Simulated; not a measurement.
# Na2TlHgF6: a listed cell, distorted in several ways

A set of self-consistent runs on Na2TlHgF6 under random distortions, swapped elements, distortions that keep the symmetry, to map its energy surface near the listed cell.

Program: an electronic-structure code. Level of theory: DFT PBE, scalar-relativistic, plane waves, PAW. These are calculated values, not measurements.

**1. Starting point**

It takes space group Fm-3m (No. 225, cubic). Conventional cell: a = 9.211 Å, b = 9.211 Å, c = 9.211 Å, α = 90.00°, β = 90.00°, γ = 90.00°. Na (site symmetry -43m) is surrounded by 12 F at 3.26 Å. Around Tl (site symmetry m-3m) lie 6 F at 2.29 Å. Around Hg (site symmetry m-3m) lie 6 F at 2.31 Å. Around F (site symmetry 4mm) lie 1 Tl at 2.29 Å and 1 Hg at 2.31 Å and 4 Na at 3.26 Å.

Coordinates:

```cif
data_structure
_symmetry_space_group_name_H-M 'Fm-3m'
_symmetry_Int_Tables_number 225
_cell_length_a 9.2108
_cell_length_b 9.2108
_cell_length_c 9.2108
_cell_angle_alpha 90.000
_cell_angle_beta 90.000
_cell_angle_gamma 90.000
_cell_volume 781.44
loop_
_atom_site_label
_atom_site_type_symbol
_atom_site_symmetry_multiplicity
_atom_site_Wyckoff_symbol
_atom_site_fract_x
_atom_site_fract_y
_atom_site_fract_z
_atom_site_occupancy
Na1 Na 8 c 0.25000 0.25000 0.75000 1
Tl1 Tl 4 a 0.00000 0.00000 0.00000 1
Hg1 Hg 4 b 0.50000 0.00000 0.00000 1
F1 F 24 e 0.24904 0.00000 0.00000 1
```

The structure comes from the Materials Project (structure only).

**2. A change within the space group**

The change: strain xx, yy, zz, yz, xz, xy = +2.5, +2.5, +2.5, +0.0, +0.0, +0.0 %; atoms moved by 0.15 Å root mean square, at most 0.19 Å.

Contents of input.yaml:

```yaml
crystal:
  lattice:
    - [0.0, 4.7209147079, 4.7209147079]
    - [4.7209147079, 0.0, 4.7209147079]
    - [4.7209147079, 4.7209147079, 0.0]
  atoms:
    - { symbol: Na, position: [0.75, 0.75, 0.75] }
    - { symbol: Na, position: [0.25, 0.25, 0.25] }
    - { symbol: Tl, position: [0.0, 0.0, 0.0] }
    - { symbol: Hg, position: [0.5, 0.5, 0.5] }
    - { symbol: F, position: [0.7299319082, 0.2700680918, 0.2700680918] }
    - { symbol: F, position: [0.2700680918, 0.2700680918, 0.7299319082] }
    - { symbol: F, position: [0.2700680918, 0.7299319082, 0.7299319082] }
    - { symbol: F, position: [0.2700680918, 0.7299319082, 0.2700680918] }
    - { symbol: F, position: [0.7299319082, 0.2700680918, 0.7299319082] }
    - { symbol: F, position: [0.7299319082, 0.7299319082, 0.2700680918] }
basis:
  ecutwfc: 420
kpoints:
  mp_grid: { grid: [8, 8, 8] }
hamiltonian:
  xc: pbe
scf:
  occupations: { method: gaussian, width: 0.1 }
output:
  forces: true
  stress: true
  eigenvalues: true
```

Command:

```
$ dft run input.yaml --threads 2 --pin off --max-ram 2662MiB --backend cpu --events-out ev --progress --plain --runs-dir out
```

Log, cut to the lines that bear on the results:

```text
Warning: RAYON_NUM_THREADS=2 ignored (pool sized by the plan → 2); use --threads N
[...]
Pseudopotentials: kind: paw
Pseudopotential: Na, paw, valence charge 9, recommended cutoff 420 eV (normal), Na.paw
Pseudopotential: Tl, paw, valence charge 13, recommended cutoff 420 eV (normal), Tl.paw
Pseudopotential: Hg, paw, valence charge 20, recommended cutoff 420 eV (normal), Hg.paw
Pseudopotential: F, paw, valence charge 7, recommended cutoff 420 eV (normal), F.paw
Functional definition: PBE
[...]
Crystal: 10 atoms, lattice volume = 210.430 Å³
Basis set: ecut = 420 eV, 4111 PW (Γ), exchange–correlation on 90×90×90 points (8 copies of the dense FFT grid, shifted against one another)
Bands: 57, of which v1, the nominal top of the filled ones, is band 47 counted from 1 (46 counted from 0)
Symmetry: 48 space group operations
Space group: Fm-3m (ITA 225), of the structure as read, at distance tolerance 5.9e-5 Å
k-points: 29 of 512
[...]
SCF iter   1: F=—  HF=-33081.614007 eV  |F-HF|=—  |Δ(HF+E_count)|=         —  Δρ=5.02e-3  dr2=4.74e-2  ethr=1.77e-3  ⟨swp⟩=6.0  Hψ=6022  notcnv=0  defer=5
[...]
SCF iter   7: F=-33081.600024 eV  HF=-33081.600024 eV  |F-HF|=7.26e-9  |Δ(HF+E_count)|=   1.74e-7  Δρ=2.16e-6  dr2=9.16e-9  ethr=1.08e-10  ⟨swp⟩=9.4  Hψ=6244  notcnv=0
[...]
SCF converged after 7 iterations
Free energy (F): -33081.600024 eV
[...]
E sigma→0 (E₀):  -33081.595698 eV
Entropy (-TS):   -0.008651 eV (-0.865 meV/atom)
Fermi energy:    2.509943 eV
[...]
--- Forces (eV/Å), atoms counted from 1 ---
  atom   1  Na     0.00000000    -0.00000000    -0.00000000
  atom   2  Na    -0.00000000     0.00000000    -0.00000000
  atom   3  Tl    -0.00000000    -0.00000000    -0.00000000
  atom   4  Hg     0.00000000     0.00000000     0.00000000
  atom   5  F     -1.28058096    -0.00000000     0.00000000
  atom   6  F     -0.00000000     0.00000000    -1.28058096
  atom   7  F      1.28058096     0.00000000     0.00000000
  atom   8  F      0.00000000    -1.28058096    -0.00000000
[...]
--- Stress (GPa, compression-positive) ---
       -0.254288       0.000000      -0.000000
        0.000000      -0.254288       0.000000
       -0.000000       0.000000      -0.254288
  P = ⅓ Tr σ = -0.2543 GPa (-2.543 kbar)
--- Band table (eV; the first three rows and the last of 29) ---
[...]
```

Wall time 18 s (2 threads of an x86-64 CPU, shared host); peak memory 0.68 GiB.

**3. Variant: xc rpbe, occupations.method methfessel_paxton, occupations.width 0.025, ecutwfc left out**

input.yaml, as its differences from that of step 2:

```diff
@@ -16,4 +16,2 @@
     - { symbol: F, position: [0.7299319082, 0.7299319082, 0.2700680918] }
-basis:
-  ecutwfc: 420
 kpoints:
@@ -21,8 +19,8 @@
 hamiltonian:
-  xc: pbe
+  xc: rpbe
 scf:
-  occupations: { method: gaussian, width: 0.1 }
+  occupations: { method: methfessel_paxton, width: 0.025 }
 output:
   forces: true
+  eigenvalues: true
   stress: true
-  eigenvalues: true
```

Command:

```
$ dft run input.yaml --threads 2 --pin off --max-ram 2662MiB --backend cpu --events-out ev --progress --plain --runs-dir out
```

Log, cut to the lines that bear on the results:

```text
Warning: RAYON_NUM_THREADS=2 ignored (pool sized by the plan → 2); use --threads N
[...]
Pseudopotentials: kind: paw
Pseudopotential: Na, paw, valence charge 9, recommended cutoff 420 eV (normal), Na.paw
Pseudopotential: Tl, paw, valence charge 13, recommended cutoff 420 eV (normal), Tl.paw
Pseudopotential: Hg, paw, valence charge 20, recommended cutoff 420 eV (normal), Hg.paw
Pseudopotential: F, paw, valence charge 7, recommended cutoff 420 eV (normal), F.paw
Functional definition: RPBE
[...]
Crystal: 10 atoms, lattice volume = 210.430 Å³
Basis set: ecut = 420 eV, 4111 PW (Γ), exchange–correlation on 90×90×90 points (8 copies of the dense FFT grid, shifted against one another)
Bands: 57, of which v1, the nominal top of the filled ones, is band 47 counted from 1 (46 counted from 0)
Symmetry: 48 space group operations
Space group: Fm-3m (ITA 225), of the structure as read, at distance tolerance 5.9e-5 Å
[...]
Free energy (F): -33129.363687 eV
[...]
E sigma→0 (E₀):  -33129.363470 eV
Entropy (-TS):   -0.000868 eV (-0.087 meV/atom)
Fermi energy:    2.693244 eV
[...]
--- Forces (eV/Å), atoms counted from 1 ---
  atom   1  Na    -0.00000000     0.00000000    -0.00000000
  atom   2  Na     0.00000000     0.00000000     0.00000000
  atom   3  Tl     0.00000000    -0.00000000     0.00000000
  atom   4  Hg     0.00000000    -0.00000000    -0.00000000
  atom   5  F     -1.38068773    -0.00000000    -0.00000000
  atom   6  F     -0.00000000     0.00000000    -1.38068773
  atom   7  F      1.38068773     0.00000000    -0.00000000
  atom   8  F      0.00000000    -1.38068773     0.00000000
[...]
--- Stress (GPa, compression-positive) ---
        1.532893      -0.000000      -0.000000
        0.000000       1.532893       0.000000
       -0.000000       0.000000       1.532893
  P = ⅓ Tr σ = 1.5329 GPa (15.329 kbar)
--- Band table (eV; the first three rows and the last of 29) ---
[...]
```

Wall time 22 s (2 threads of an x86-64 CPU, shared host); peak memory 0.69 GiB.

```csv
run,ending,energy change,pressure (GPa),gap (eV),force (eV/Å),cycles,time
step 2,converged,-,-0.3,0.00,1.28,7,18 s
variant,converged,not comparable,1.5,0.00,1.38,10,22 s
```

Total energies don't compare across a change of functional; the pressure goes from -0.3 to 1.5 GPa and the largest force goes from 1.28 to 1.38 eV/Å. The smearing changed too.

**4. One element swapped, cell strained: Tl → Al, first probe**

What differs from the listed cell: Al takes all sites of Tl, and lengths are scaled by 0.985 as a first guess of the size; strain xx, yy, zz, yz, xz, xy = -3.1, -3.1, -3.1, +0.0, +0.0, +0.0 %; atoms moved by 0.03 Å root mean square, at most 0.04 Å.

Contents of input.yaml:

```yaml
crystal:
  lattice:
    - [0.0, 4.3957051065, 4.3957051065]
    - [4.3957051065, 0.0, 4.3957051065]
    - [4.3957051065, 4.3957051065, 0.0]
  atoms:
    - { symbol: Na, position: [0.75, 0.75, 0.75] }
    - { symbol: Na, position: [0.25, 0.25, 0.25] }
    - { symbol: Al, position: [0.0, 0.0, 0.0] }
    - { symbol: Hg, position: [0.5, 0.5, 0.5] }
    - { symbol: F, position: [0.7467511816, 0.2532488184, 0.2532488184] }
    - { symbol: F, position: [0.2532488184, 0.2532488184, 0.7467511816] }
    - { symbol: F, position: [0.2532488184, 0.7467511816, 0.7467511816] }
    - { symbol: F, position: [0.2532488184, 0.7467511816, 0.2532488184] }
    - { symbol: F, position: [0.7467511816, 0.2532488184, 0.7467511816] }
    - { symbol: F, position: [0.7467511816, 0.7467511816, 0.2532488184] }
basis:
  ecutwfc: 420
kpoints:
  mp_grid: { grid: [4, 4, 4] }
hamiltonian:
  xc: pbe
scf:
  occupations: { method: gaussian, width: 0.1 }
output:
  forces: true
  stress: true
  eigenvalues: true
```

Command:

```
$ dft run input.yaml --threads 2 --pin off --max-ram 2662MiB --backend cpu --events-out ev --progress --plain --runs-dir out
```

Log, cut to the lines that bear on the results:

```text
Warning: RAYON_NUM_THREADS=2 ignored (pool sized by the plan → 2); use --threads N
[...]
Pseudopotentials: kind: paw
Pseudopotential: Na, paw, valence charge 9, recommended cutoff 420 eV (normal), Na.paw
Pseudopotential: Al, paw, valence charge 3, recommended cutoff 420 eV (normal), Al.paw
Pseudopotential: Hg, paw, valence charge 20, recommended cutoff 420 eV (normal), Hg.paw
Pseudopotential: F, paw, valence charge 7, recommended cutoff 420 eV (normal), F.paw
Functional definition: PBE
[...]
Crystal: 10 atoms, lattice volume = 169.870 Å³
Basis set: ecut = 420 eV, 3287 PW (Γ), exchange–correlation on 90×90×90 points (8 copies of the dense FFT grid, shifted against one another)
Bands: 52, of which v1, the nominal top of the filled ones, is band 42 counted from 1 (41 counted from 0)
Symmetry: 48 space group operations
Space group: Fm-3m (ITA 225), of the structure as read, at distance tolerance 5.5e-5 Å
[...]
SCF converged after 7 iterations
Free energy (F): -22177.585152 eV
[...]
E sigma→0 (E₀):  -22177.580821 eV
Entropy (-TS):   -0.008663 eV (-0.866 meV/atom)
Fermi energy:    5.441479 eV
[...]
--- Forces (eV/Å), atoms counted from 1 ---
  atom   1  Na    -0.00000000    -0.00000000    -0.00000000
  atom   2  Na    -0.00000000     0.00000000    -0.00000000
  atom   3  Al    -0.00000000     0.00000000     0.00000000
  atom   4  Hg     0.00000000    -0.00000000     0.00000000
  atom   5  F     -3.03948591    -0.00000000     0.00000000
  atom   6  F      0.00000000    -0.00000000    -3.03948591
  atom   7  F      3.03948591     0.00000000     0.00000000
  atom   8  F      0.00000000    -3.03948591    -0.00000000
[...]
--- Stress (GPa, compression-positive) ---
       -0.519269      -0.000000       0.000000
        0.000000      -0.519269       0.000000
        0.000000       0.000000      -0.519269
  P = ⅓ Tr σ = -0.5193 GPa (-5.193 kbar)
--- Band table (eV; the first three rows and the last of 8) ---
[...]
```

It took 5.4 s on 2 threads of an x86-64 CPU, shared host; peak memory 0.51 GiB.

[end of part 1 of 2]
